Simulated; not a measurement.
This script for a formation energy from the elements of Sn3Se and its elements with the program's Python interface holds a mistake.

The script reads `sn3se_sn3se.vasp`:
```text
Sn3Se
1.0
   4.74187900    0.00000000    0.00000000
   0.00000000    4.74187900    0.00000000
   0.00000000    0.00000000    4.74187900
Sn Se
3 1
Direct
   0.00000000    0.50000000    0.50000000
   0.50000000    0.00000000    0.50000000
   0.50000000    0.50000000    0.00000000
   0.00000000    0.00000000    0.00000000
```

The script reads `sn3se_sn.xyz`:
```text
2
Lattice="0.0 3.2333428 3.2333428 3.2333428 0.0 3.2333428 3.2333428 3.2333428 0.0" Properties=species:S:1:pos:R:3 pbc="T T T"
Sn    0.00000000    0.00000000    0.00000000
Sn    1.61667140    1.61667140    1.61667140
```

`sn3se_se.vasp`
```text
Se
1.0
   4.36620000    0.00000000    0.00000000
  -2.18310000    3.78124012    0.00000000
   0.00000000    0.00000000    4.95360000
Se
3
Direct
   0.22540000    0.00000000    0.33333333
   0.00000000    0.22540000    0.66666667
   0.77460000    0.77460000    0.00000000
```

`formation_sn3se.py`:
```python
# -*- coding: utf-8 -*-
"""Heat of formation of Sn3Se at zero temperature, after relaxing cells and atoms."""

from collections import Counter
import warnings

import dft as az
from ase.io import read
import numpy as np
from tabulate import tabulate


def ground_state(name, crystal):
    calc = crystal.calculation()
    calc = calc.functional("pbe")
    calc = calc.basis(510)
    calc = calc.kpoints(spacing=0.16)
    calc = calc.occupations("cold", width=0.05)
    calc = calc.stress()
    if name in {"Sn", "Se"}:
        calc = calc.functional("lda")
    calc = calc.relax(force_tolerance=0.01, max_steps=30, cell=True)
    return calc.run(threads=1, pin="off")


def counts(outcome):
    return Counter(site.symbol for site in outcome.lattice.sites)

def formation_energy(outcome, mu):
    n = counts(outcome)
    return (outcome.report["energy_sigma0_ev"] - sum(k * mu[element] for element, k in n.items())) / sum(n.values())


def volume_per_atom(outcome):
    return abs(np.linalg.det(outcome.lattice.cell_ang)) / len(outcome.lattice.sites)

warnings.simplefilter("ignore", az.DeckWarning)

phases = {}
atoms = read("sn3se_sn3se.vasp", format="vasp")
sn3se = az.Crystal.from_ase(atoms)
phases["Sn3Se"] = sn3se
sn = az.Crystal.from_extxyz("sn3se_sn.xyz")
phases["Sn"] = sn
atoms = read("sn3se_se.vasp", format="vasp")
se = az.Crystal.from_ase(atoms)
phases["Se"] = se

done = {name: ground_state(name, crystal) for name, crystal in phases.items()}

# chemical potentials of the elements at zero temperature
references = {"Sn": "Sn", "Se": "Se"}
mu = {element: done[name].report["energy_sigma0_ev"] / len(done[name].lattice.sites) for element, name in references.items()}

target = done["Sn3Se"]
heat = formation_energy(target, mu)
rows = [(name, len(o.lattice.sites), volume_per_atom(o), formation_energy(o, mu)) for name, o in done.items()]
print(tabulate(rows, headers=["phase", "atoms", "V (A^3/atom)", "E_form (eV/atom)"], floatfmt=".4f", tablefmt="psql"))
```

Running `python formation_sn3se.py` prints:
```text
+---------+---------+----------------+--------------------+
| phase   |   atoms |   V (A^3/atom) |   E_form (eV/atom) |
|---------+---------+----------------+--------------------|
| Sn3Se   |       4 |        26.8020 |          -129.9272 |
| Sn      |       2 |        33.9067 |             0.0000 |
| Se      |       3 |        23.0216 |             0.0000 |
+---------+---------+----------------+--------------------+
```

No error stopped it. What is wrong with the input all the same?

The fault: the reference phases are run under another functional than the compound. Mended:

```diff
--- before
+++ after
@@ -19,4 +19,2 @@
     calc = calc.stress()
-    if name in {"Sn", "Se"}:
-        calc = calc.functional("lda")
     calc = calc.relax(force_tolerance=0.01, max_steps=30, cell=True)
```

The mended script runs so:

Output of `python formation_sn3se.py`:
```text
+---------+---------+----------------+--------------------+
| phase   |   atoms |   V (A^3/atom) |   E_form (eV/atom) |
|---------+---------+----------------+--------------------|
| Sn3Se   |       4 |        26.8020 |             0.0511 |
| Sn      |       2 |        36.8216 |             0.0000 |
| Se      |       3 |        29.7681 |             0.0000 |
+---------+---------+----------------+--------------------+
```

Notes:
- The cells come from databases of deposited and of computed structures, and not all need be stable phases.
- The compound is the structure given, not necessarily its lowest; energies are at zero temperature, with no correction for gases. A semilocal functional's error on such energies is often 0.05 to 0.1 eV an atom, and 0.1 to 0.3 eV against gases such as O2 or F2.
- Hardware and time: 4.3 min on 1 thread of Arm Neoverse V1, on a shared host, peak memory 0.67 GiB.
